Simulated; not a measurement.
# BN: a N vacancy, part 2 of 3

Aim: put a N vacancy into a supercell of BN, relax it, and see where its spin, its levels and any extra charge sit.

DFT PBE, scalar-relativistic, plane waves, PAW.

**4. The neutral defect**

input.yaml reads:

```yaml
crystal:
  lattice:
    - [-5.004487, -2.889342, 6.745869]
    - [5.004487, -2.889342, 6.745869]
    - [0.0, 5.778684, 6.745869]
  atoms:
    - { symbol: B, position: [0.9997685333, 0.4997024679, 0.5007595516] }
    - { symbol: B, position: [0.2508954385, 0.7511668412, 0.4980888815] }
    - { symbol: B, position: [0.2502637093, 0.5005024749, 0.7474906214] }
    - { symbol: B, position: [0.5009617438, 0.5012186285, 0.4981456214] }
    - { symbol: B, position: [0.7479229071, 0.7510840788, 0.498804236] }
    - { symbol: B, position: [1.0009852518, 1.0012696705, 0.4981865195] }
    - { symbol: B, position: [0.2510231207, 0.2476844162, 0.4984568136] }
    - { symbol: B, position: [0.7470293373, 0.4958415289, 0.7506687765] }
    - { symbol: B, position: [1.0002481908, 0.7505634536, 0.7475181763] }
    - { symbol: B, position: [0.2474993814, 0.9979233332, 0.7509528834] }
    - { symbol: B, position: [1.0004067163, 0.5006720117, 0.9978310835] }
    - { symbol: B, position: [0.2505550517, 0.7506875137, 1.00336098] }
    - { symbol: B, position: [0.2555296745, 0.4991801805, 0.2534176351] }
    - { symbol: B, position: [0.4967518737, 0.9967760922, 0.5009894946] }
    - { symbol: B, position: [0.7507091064, 0.2509837597, 0.4979065826] }
    - { symbol: B, position: [0.4979838795, 0.7477181389, 0.7510653678] }
    - { symbol: B, position: [0.750036334, 1.000322314, 0.7473520349] }
    - { symbol: B, position: [0.9955984244, 0.2468879803, 0.7505663638] }
    - { symbol: B, position: [0.5002097097, 0.4988560596, 1.0021713423] }
    - { symbol: B, position: [0.7504828307, 0.7508754426, 0.9977817339] }
    - { symbol: B, position: [0.9985503975, 1.0001990854, 1.0021586302] }
    - { symbol: B, position: [0.2506048126, 0.2507596907, 0.9977822078] }
    - { symbol: B, position: [0.7510427463, 0.501301747, 0.2483926223] }
    - { symbol: B, position: [0.9992668648, 0.7555277142, 0.2535288179] }
    - { symbol: B, position: [0.2514820346, 1.0016857808, 0.2485568278] }
    - { symbol: B, position: [0.5000057065, 0.2502708038, 0.7473115159] }
    - { symbol: B, position: [0.5014244161, 1.0017068068, 0.9984845218] }
    - { symbol: B, position: [0.7353768713, 0.235782439, 0.9994642684], spin: 0.07 }
    - { symbol: B, position: [0.5013974731, 0.7517290983, 0.2485395981] }
    - { symbol: B, position: [0.7438945389, 1.0179160979, 0.2514707315], spin: 0.2 }
    - { symbol: B, position: [1.0010504307, 0.2513366237, 0.2484019991] }
    - { symbol: B, position: [0.5178960326, 0.2433544008, 0.2504845144], spin: 0.2 }
    - { symbol: "N", position: [0.9174198001, 0.4176952409, 0.1647902393] }
    - { symbol: "N", position: [0.9181664633, 0.1683351685, 0.4154315804] }
    - { symbol: "N", position: [0.1676956072, 0.1680120504, 0.164954068] }
    - { symbol: "N", position: [0.4272681577, 0.4131041391, 0.1715527867], spin: 0.2 }
    - { symbol: "N", position: [0.6677202682, 0.6679417534, 0.1649352254] }
    - { symbol: "N", position: [0.9131382594, 0.9273052505, 0.1717360691], spin: 0.2 }
    - { symbol: "N", position: [0.4195956023, 0.1627805129, 0.4127376205], spin: 0.2 }
    - { symbol: "N", position: [0.668031034, 0.4184033464, 0.4154031368] }
    - { symbol: "N", position: [0.9163247754, 0.6682955715, 0.4183018909] }
    - { symbol: "N", position: [0.6665476816, 0.1668206899, 0.6637744116] }
    - { symbol: "N", position: [0.9138501685, 0.4138635556, 0.6662095621] }
    - { symbol: "N", position: [0.9079975445, 0.1616279282, 0.918230123], spin: 0.2 }
    - { symbol: "N", position: [0.1682165229, 0.6682225561, 0.1709842012] }
    - { symbol: "N", position: [0.41806428, 0.918328902, 0.1652734046] }
    - { symbol: "N", position: [0.168242807, 0.4161692463, 0.4181330697] }
    - { symbol: "N", position: [0.4176600521, 0.6679684204, 0.4149035336] }
    - { symbol: "N", position: [0.6630982119, 0.9196963838, 0.4133319565], spin: 0.2 }
    - { symbol: "N", position: [0.1644092145, 0.1643592849, 0.6662041154] }
    - { symbol: "N", position: [0.4167555693, 0.4170744552, 0.6639932635] }
    - { symbol: "N", position: [0.6644996897, 0.6646249963, 0.6664428046] }
    - { symbol: "N", position: [0.9168425609, 0.9170751861, 0.6640424434] }
    - { symbol: "N", position: [0.4165517251, 0.1670892754, 0.9138391424] }
    - { symbol: "N", position: [0.6617546337, 0.4084696668, 0.9182748196], spin: 0.2 }
    - { symbol: "N", position: [0.9169092805, 0.6671184711, 0.9141589527] }
    - { symbol: "N", position: [0.1677201693, 0.9179538671, 0.4149276772] }
    - { symbol: "N", position: [0.1669120247, 0.6671874754, 0.6641707597] }
    - { symbol: "N", position: [0.4134919964, 0.9135705936, 0.6671774444] }
    - { symbol: "N", position: [0.1668390031, 0.4171733238, 0.914144285] }
    - { symbol: "N", position: [0.4162949795, 0.6655229193, 0.9192782239] }
    - { symbol: "N", position: [0.6668332675, 0.9168557071, 0.9138662587] }
    - { symbol: "N", position: [0.1652475414, 0.9163175165, 0.9192073945] }
magnetization:
  spin_polarized: true
basis:
  ecutwfc: 420
  fft_grid_basis: typed
kpoints:
  mp_grid: { grid: [3, 3, 3] }
hamiltonian:
  xc: pbe
  pseudopotentials: { kind: paw }
scf:
  occupations: { method: gaussian, width: 0.05 }
output:
  forces: true
  stress: false
  eigenvalues: true
  bader: true
  write_density: true
  volumetric_format: npy
  populations: true
```

The run is started by

```bash
dft run input.yaml --threads 4 --pin off --max-ram 10240MiB --backend cpu --events-out ev --progress --plain --runs-dir out
```

The log of the run, shortened:

```text
Warning: RAYON_NUM_THREADS=4 ignored (pool sized by the plan → 4); use --threads N
[...]
Pseudopotentials: kind: paw
Pseudopotential: B, paw, valence charge 3, recommended cutoff 420 eV (normal), B.paw
Pseudopotential: N, paw, valence charge 5, recommended cutoff 420 eV (normal), N.paw
Functional definition: PBE
[...]
Crystal: 63 atoms, lattice volume = 585.258 Å³
[...]
    52      N     -2.2204     0.0005     0.0011
    53      N     -2.2243     0.0005     0.0133
    54      N     -2.2186     0.0006     0.0359
    55      N     -2.2207     0.0005     0.0017
    56      N     -2.2205     0.0005     0.0016
    57      N     -2.2204     0.0005     0.0019
    58      N     -2.2236     0.0005     0.0120
    59      N     -2.2208     0.0005     0.0017
    60      N     -2.2221     0.0005     0.0121
    61      N     -2.2242     0.0005     0.0130
    62      N     -2.2221     0.0005     0.0122
  estimated error of the sums over rays = 4.4e-4 e
```

It took 3.8 min on 4 threads of Intel Xeon 6975P-C (Granite Rapids), shared host; peak memory 3.8 GiB.

Spin density, up less down.

Spin density, up less down in a lattice plane of the grid's cell (edges 8.88 and 8.88 Å, at 0.162 of the third edge), which holds N.

Ten even steps from '0' (-7.87 × 10⁻³ e/Å³) to '9' (157.39 × 10⁻³ e/Å³):
```
000000000000000124410000
000000000000000011100000
000000000000000000000000
000000000000000000000000
000000000000000000000000
000000000000000000000000
000000000000000000000000
000000000000000000000000
000000000000000000000000
000000000000000000000000
000000000001000000000000
000000000000000110000110
000000000000011221100000
000000000000002333210000
000000000001100233311000
000000000001110001211000
000000000000111100000000
000000000000112342000000
000000000000012489400000
000000000000001369710000
```
Columns run along the first of these edges and rows up along the second, over one cell in 24 and 20 even steps from the bottom left corner. Atoms in the plane (fractional): N at (0.92, 0.42), N at (0.17, 0.16), N at (0.42, 0.41), N at (0.67, 0.66), N at (0.91, 0.92), N at (0.16, 0.67), N at (0.42, 0.91).

> What does the spin density show?

The supercell carries 1.0 μB. The unpaired spin is localised: about 80 % lies on the atoms within 3.2 Å of the site, which are 20 % of all atoms; mostly on one B atom 1.4 Å from the site (20 %) and two B atoms 1.3 Å from the site (30 % together).

Density of the defect cell less that of the perfect one in a lattice plane of the grid's cell (edges 8.88 and 8.88 Å, at 0.162 of the third edge), which holds N.

Ten even steps from ' ' (-3.31 e/Å³) to '@' (0.48 e/Å³):
```
%%%%%%%%%%%%%%%%%%%%%%%%%%%%%%%%%%%%@@@@@@@@%%##
##%%%%%%%%%%%%%%%%%%%%%%%%%%%%%%%%%%%%@@@@@@%%##
%%%%%%%%%%%%%%%%%%%%@@%%%%%%%%%%%%%%%%%%%%@@@@%%
%%%%%%%%%%%%%%%%%%%%%%%%%%%%%%%%%%%%%%%%%%%%%%%%
%%%%%%%%%%%%%%%%%%%%%%%%%%%%%%%%%%%%%%%%%%%%%%%%
%%%%@@%%%%%%%%%%%%%%%%%%%%%%%%%%%%%%%%%%%%%%%%%%
%%%%%%@@%%%%%%%%%%%%%%%%%%%%%%%%%%%%%%%%%%%%%%%%
%%%%%%%%%%%%%%%%%%%%%%%%%%%%%%%%@@%%%%%%%%%%%%%%
%%%%%%%%%%%%%%%%%%%%%%%%%%%%%%%%%%%%%%%%%%%%%%%%
%%%%%%%%%%%%%%%%%%%%%%%%%%%%%%%%%%%%%%%%%%%%%%%%
%%%%%%%%%%%%%%%%%%%%%%%%%%%%%%%%%%%%%%%%%%%%%%%%
%%%%%%%%%%%%%%%%%%%%%%%%%%%%%%%%%%%%%%%%%%%%%%%%
%%%%%%%%%%%%%%%%%%%%@@@@@@@@%%%%%%%%%%%%%%%%%%%%
%%%%%%%%%%%%%%%%%%%%%%%%@@%%%%%%%%%%%%%%%%%%%%%%
%%%%%%%%%%%%%%%%%%%%%%%%%%%%##****##%%%%%%%%%%%%
%%%%%%%%%%%%%%%%%%%%%%%%%%%%++..  ==##%%%%%%%%%%
%%%%%%%%%%%%%%%%%%%%%%%%%%%%##--  ..**%%%%%%%%%%
%%%%%%%%%%%%%%%%%%%%%%%%%%%%%%##++==**%%%%%%%%%%
%%%%%%%%%%%%%%%%%%%%%%%%%%%%%%%%%%%%%%%%%%%%%%%%
%%%%%%%%%%%%%%%%%%%%%%%%%%%%%%%%%%@@@@@@@@%%%%%%
```
Columns run along the first of these edges and rows up along the second, over one cell in 24 and 20 even steps from the bottom left corner. Atoms in the plane (fractional): N at (0.92, 0.42), N at (0.17, 0.16), N at (0.42, 0.41), N at (0.67, 0.66), N at (0.91, 0.92), N at (0.16, 0.67), N at (0.42, 0.91).

**5. Energy-resolved densities of the defect cell**

input.yaml: that of step 4 with these lines changed.

```diff
@@ -19,3 +19,3 @@
     - { symbol: B, position: [0.2555296745, 0.4991801805, 0.2534176351] }
-    - { symbol: B, position: [0.4967518737, 0.9967760922, 0.5009894946] }
+    - { symbol: B, position: [0.4967518737, 0.9967760922, 0.5009894946], spin: 0.01 }
     - { symbol: B, position: [0.7507091064, 0.2509837597, 0.4979065826] }
@@ -24,5 +24,5 @@
     - { symbol: B, position: [0.9955984244, 0.2468879803, 0.7505663638] }
-    - { symbol: B, position: [0.5002097097, 0.4988560596, 1.0021713423] }
+    - { symbol: B, position: [0.5002097097, 0.4988560596, 1.0021713423], spin: 0.01 }
     - { symbol: B, position: [0.7504828307, 0.7508754426, 0.9977817339] }
-    - { symbol: B, position: [0.9985503975, 1.0001990854, 1.0021586302] }
+    - { symbol: B, position: [0.9985503975, 1.0001990854, 1.0021586302], spin: 0.01 }
     - { symbol: B, position: [0.2506048126, 0.2507596907, 0.9977822078] }
@@ -35,5 +35,5 @@
     - { symbol: B, position: [0.5013974731, 0.7517290983, 0.2485395981] }
-    - { symbol: B, position: [0.7438945389, 1.0179160979, 0.2514707315], spin: 0.2 }
+    - { symbol: B, position: [0.7438945389, 1.0179160979, 0.2514707315], spin: 0.04 }
     - { symbol: B, position: [1.0010504307, 0.2513366237, 0.2484019991] }
-    - { symbol: B, position: [0.5178960326, 0.2433544008, 0.2504845144], spin: 0.2 }
+    - { symbol: B, position: [0.5178960326, 0.2433544008, 0.2504845144], spin: 0.04 }
     - { symbol: "N", position: [0.9174198001, 0.4176952409, 0.1647902393] }
@@ -41,6 +41,6 @@
     - { symbol: "N", position: [0.1676956072, 0.1680120504, 0.164954068] }
-    - { symbol: "N", position: [0.4272681577, 0.4131041391, 0.1715527867], spin: 0.2 }
+    - { symbol: "N", position: [0.4272681577, 0.4131041391, 0.1715527867] }
     - { symbol: "N", position: [0.6677202682, 0.6679417534, 0.1649352254] }
-    - { symbol: "N", position: [0.9131382594, 0.9273052505, 0.1717360691], spin: 0.2 }
-    - { symbol: "N", position: [0.4195956023, 0.1627805129, 0.4127376205], spin: 0.2 }
+    - { symbol: "N", position: [0.9131382594, 0.9273052505, 0.1717360691] }
+    - { symbol: "N", position: [0.4195956023, 0.1627805129, 0.4127376205] }
     - { symbol: "N", position: [0.668031034, 0.4184033464, 0.4154031368] }
@@ -49,3 +49,3 @@
     - { symbol: "N", position: [0.9138501685, 0.4138635556, 0.6662095621] }
-    - { symbol: "N", position: [0.9079975445, 0.1616279282, 0.918230123], spin: 0.2 }
+    - { symbol: "N", position: [0.9079975445, 0.1616279282, 0.918230123] }
     - { symbol: "N", position: [0.1682165229, 0.6682225561, 0.1709842012] }
@@ -54,3 +54,3 @@
     - { symbol: "N", position: [0.4176600521, 0.6679684204, 0.4149035336] }
-    - { symbol: "N", position: [0.6630982119, 0.9196963838, 0.4133319565], spin: 0.2 }
+    - { symbol: "N", position: [0.6630982119, 0.9196963838, 0.4133319565] }
     - { symbol: "N", position: [0.1644092145, 0.1643592849, 0.6662041154] }
@@ -60,3 +60,3 @@
     - { symbol: "N", position: [0.4165517251, 0.1670892754, 0.9138391424] }
-    - { symbol: "N", position: [0.6617546337, 0.4084696668, 0.9182748196], spin: 0.2 }
+    - { symbol: "N", position: [0.6617546337, 0.4084696668, 0.9182748196] }
     - { symbol: "N", position: [0.9169092805, 0.6671184711, 0.9141589527] }
@@ -81,2 +81,3 @@
   occupations: { method: gaussian, width: 0.05 }
+  n_extra_bands: 23
 output:
@@ -85,5 +86,21 @@
   eigenvalues: true
-  bader: true
-  write_density: true
+  bader: false
+  write_density: false
   volumetric_format: npy
   populations: true
+  band_densities:
+    - { e_range: [-0.88, -0.27] }
+    - { e_range: [0.27, 0.88] }
+    - { e_range: [-0.48, -0.25] }
+    - { e_range: [0.25, 0.48] }
+  dos:
+    e_range: [-30, 8]
+    de: 0.02
+    method: { smearing: { sigma: 0.03, scheme: gaussian } }
+    projected: { site_lists: { B: [B], "N": ["N"] } }
+checkpoint:
+  read: start.run
+  write: ck
+  compress: false
+  write_wavefunctions: false
+  write_every: 100000
```

The run is started by

```bash
dft run input.yaml --threads 4 --pin off --max-ram 10240MiB --backend cpu --events-out ev --progress --plain --runs-dir out
```

The log of the run, shortened:

```text
Warning: the band count 149 (scf.n_extra_bands) hosts the net moment |M| = 0.1800 μB (N_el = 251) but caps the reachable moment at 2·n_bands − N_el = 47.0000 μB, below the 189 bands that the automatic rule leaves for it — a moment growing past the seed, or the majority channel's smearing [...]
Warning: checkpoint.read: spin seed differs: saved 92668e64360a…, current d43bc438d485…; the loaded state replaces the seed-built initial guess (but the starting_ns of a DFT+U solve that opens without the state's occupation matrices), so the run may converge into the producing seed's [...]
Warning: RAYON_NUM_THREADS=4 ignored (pool sized by the plan → 4); use --threads N
[...]
    53      N      5.3345     0.0047
    54      N      5.3219    -0.0055
    55      N      5.3372     0.0003
    56      N      5.3360     0.0003
    57      N      5.3364     0.0005
    58      N      5.3345    -0.0006
    59      N      5.3372     0.0003
    60      N      5.3357    -0.0007
    61      N      5.3346     0.0046
    62      N      5.3358    -0.0007
  spilling = 0.007274 (of n_electrons = 251.000000)
--- Band densities, each state counted as filled ---
  window                                       electrons  max residual (eV)  cut levels
  e_range: [-0.88, -0.27]            1.000000 + 0.000000             7.6e-7           0
  e_range: [0.27, 0.88]              0.000000 + 1.000000             8.7e-5           0
  e_range: [-0.48, -0.25]            1.000000 + 0.000000             7.6e-7           0
  e_range: [0.25, 0.48]              0.000000 + 1.000000             8.7e-5           0
```

Run time: 45 s. Hardware: 4 threads of Intel Xeon 6975P-C (Granite Rapids), shared host; peak memory 2.9 GiB.

A state near the Fermi level.

The state is localised: about 70 % lies on the atoms within 3.2 Å of the site, which are 20 % of all atoms; mostly on three B atoms 1.3 Å from the site (40 % together) and four N atoms 2.5 Å from the site (20 % together). Its character is B 2p (85 %) and N 2p (10 %). The window holds 1 spin-orbital, empty, all of one spin. The perfect supercell's gap is 4.3 eV at this level.

(Continued in part 3 of 3.)
